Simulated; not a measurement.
# The cluster Rb2F3−: geometry, orbitals and charge

What does the cluster Rb2F3− look like as a singlet, and where do its frontier electrons sit?

Method: RKS PBE0-D4/def2-TZVPD; program: unnamed code, Gaussian basis.

Plan: a search for the lowest solution at PBE0-D4/def2-SVP; a single point at PBE0-D4/def2-TZVPD.

5 further runs of the same task are left out: 5 set aside as unsound or not needed.

## 1. The relaxed structure

The singlet was relaxed beforehand with PBE0-D4/def2-SVPD. At that level it is the lowest of the isomers that a small search found.

5 atoms, charge -1, spin multiplicity 1.

Atoms are counted from 1 here; the program's logs count them from 0.

Bond lengths: Rb1–F3 2.487 Å, Rb1–F4 2.487 Å, Rb2–F3 2.807 Å, Rb2–F4 2.802 Å, Rb2–F5 2.544 Å. Angles: F3–Rb1–F4 95.9°, F3–Rb2–F4 82.3°, F3–Rb2–F5 139.3°, F4–Rb2–F5 138.3°, Rb1–F3–Rb2 90.8°, Rb1–F4–Rb2 91.0°.

Rb takes a core potential in the def2 sets. No spin-orbit coupling is included. The ion is computed in the gas phase, without counter-ions or solvent.

Bonds by kind at the end (by distance):

```
bond  count  shortest (Å)  longest (Å)
F–Rb      5         2.487        2.807
```

## 2. Searching for the lowest solution, PBE0-D4/def2-SVP

start.molden holds the orbitals of an earlier run on this state, given as this run's starting guess.

Contents of in.yaml:

```yaml
crystal:
  periodic: [false, false, false]
  atoms:
    - {symbol: Rb, position_ang: [0.770517, 2.122467, 1.455057]}
    - {symbol: Rb, position_ang: [-0.319861, -0.863383, -0.585987]}
    - {symbol: F, position_ang: [0.165251, -0.202659, 2.098789]}
    - {symbol: F, position_ang: [0.396280, 1.816383, -0.984128]}
    - {symbol: F, position_ang: [-1.012177, -2.872808, -1.983730]}
basis:
  gaussian: {orbitals: def2-SVP, initial_orbitals: start.molden}
total_charge: -1
hamiltonian: {xc: pbe0, dispersion: d4}
output: {orbitals: {seedname: orbitals}}
```

Run with:

```bash
> dft run in.yaml --threads 2 --pin off --events-out ev --progress --plain --max-ram 4352MiB
```

What it wrote:

```text
Functional definition: PBE0
  name "PBE0"
  cite "Adamo & Barone, J. Chem. Phys. 110, 6158 (1999) doi:10.1063/1.478522"
  cite "Perdew, Burke & Ernzerhof, Phys. Rev. Lett. 77, 3865 (1996) doi:10.1103/PhysRevLett.77.3865"
  parent pbe
  parameter a = 0.25
  parameter kappa = 0.804
  parameter beta = 0.06672455060314922
  exchange = (1 - a)*pbe_x(kappa = kappa, mu = beta*pi^2/3) + a*exact_x
  correlation = pbe_c(beta = beta)
845 factors; integrals over basis functions are off by at most 8.6e-4 eV
mean field evaluation 1: about -9451.8310 eV, gradient 1.5e1 eV
mean field evaluation 2: about -9452.3317 eV, gradient 7.4e-1 eV
mean field evaluation 4: about -9452.4671 eV, gradient 7.3e-3 eV
mean field evaluation 8: about -9450.6986 eV, gradient 2.7e1 eV
mean field evaluation 16: about -9452.4671 eV, gradient 6.4e-2 eV
mean field -9452.46710419 eV, -347.3717589668 hartree, gradient 4.5e-5 eV, S^2 0.000000; 1 other end points of the search recorded, 0 dependent functions left out
reference -9452.46714684 eV, -347.3717605339 hartree; 23, 23 occupied and 67, 67 virtual orbitals, 845 factors
Total energy: -9452.52383652 eV, -347.3738438414 hartree
```

It took 2.6 s on 2 threads of Arm Neoverse V2, shared host.

From the report: HOMO -1.51 eV, LUMO 1.43 eV.

## 3. Single point, PBE0-D4/def2-TZVPD

in.yaml: that of step 2 with these lines changed.

```diff
@@ -9,5 +9,6 @@
 basis:
-  gaussian: {orbitals: def2-SVP, initial_orbitals: start.molden}
+  gaussian: {orbitals: def2-TZVPD, initial_orbitals: start.molden}
 total_charge: -1
 hamiltonian: {xc: pbe0, dispersion: d4}
+scf: {omitted_lower_state_checks: [starts]}
 output: {orbitals: {seedname: orbitals}}
```

The command is unchanged.

What it wrote:

```text
Functional definition: PBE0
  name "PBE0"
  cite "Adamo & Barone, J. Chem. Phys. 110, 6158 (1999) doi:10.1063/1.478522"
  cite "Perdew, Burke & Ernzerhof, Phys. Rev. Lett. 77, 3865 (1996) doi:10.1103/PhysRevLett.77.3865"
  parent pbe
  parameter a = 0.25
  parameter kappa = 0.804
  parameter beta = 0.06672455060314922
  exchange = (1 - a)*pbe_x(kappa = kappa, mu = beta*pi^2/3) + a*exact_x
  correlation = pbe_c(beta = beta)
these checks for a lower state are left out or cut short: starts
1239 factors; their error is unknown
mean field evaluation 1: about -9458.4264 eV, gradient 2.0e2 eV
mean field evaluation 2: about -9463.2994 eV, gradient 7.2e0 eV
mean field evaluation 4: about -9463.6945 eV, gradient 7.6e-3 eV
mean field -9463.72100426 eV, -347.7853321660 hartree, gradient 6.6e-5 eV, S^2 0.000000; 0 other end points of the search recorded, 0 dependent functions left out
reference -9463.72104458 eV, -347.7853336478 hartree; 23, 23 occupied and 163, 163 virtual orbitals, 1239 factors
Total energy: -9463.77773427 eV, -347.7874169553 hartree
Checks for a lower state left out: starts
```

Wall time 4.9 s (2 threads of Arm Neoverse V2, shared host).

From the report: HOMO -2.07 eV, LUMO 1.60 eV.

Mulliken charges, from this run's orbitals:

```
atom  value (e)
 Rb1       0.95
 Rb2       0.93
  F3      -0.96
  F4      -0.96
  F5      -0.96
```

## 4. What came out

```
                        quantity                           value
                     point group                             C2v
                  commonest bond  F–Rb, 5 of mean length 2.625 Å
HOMO, LUMO at PBE0-D4/def2-TZVPD                  -2.07, 1.60 eV
```

In words: No usable vibrations, so a minimum isn't proven. Whether this spin is the lowest isn't tested here.
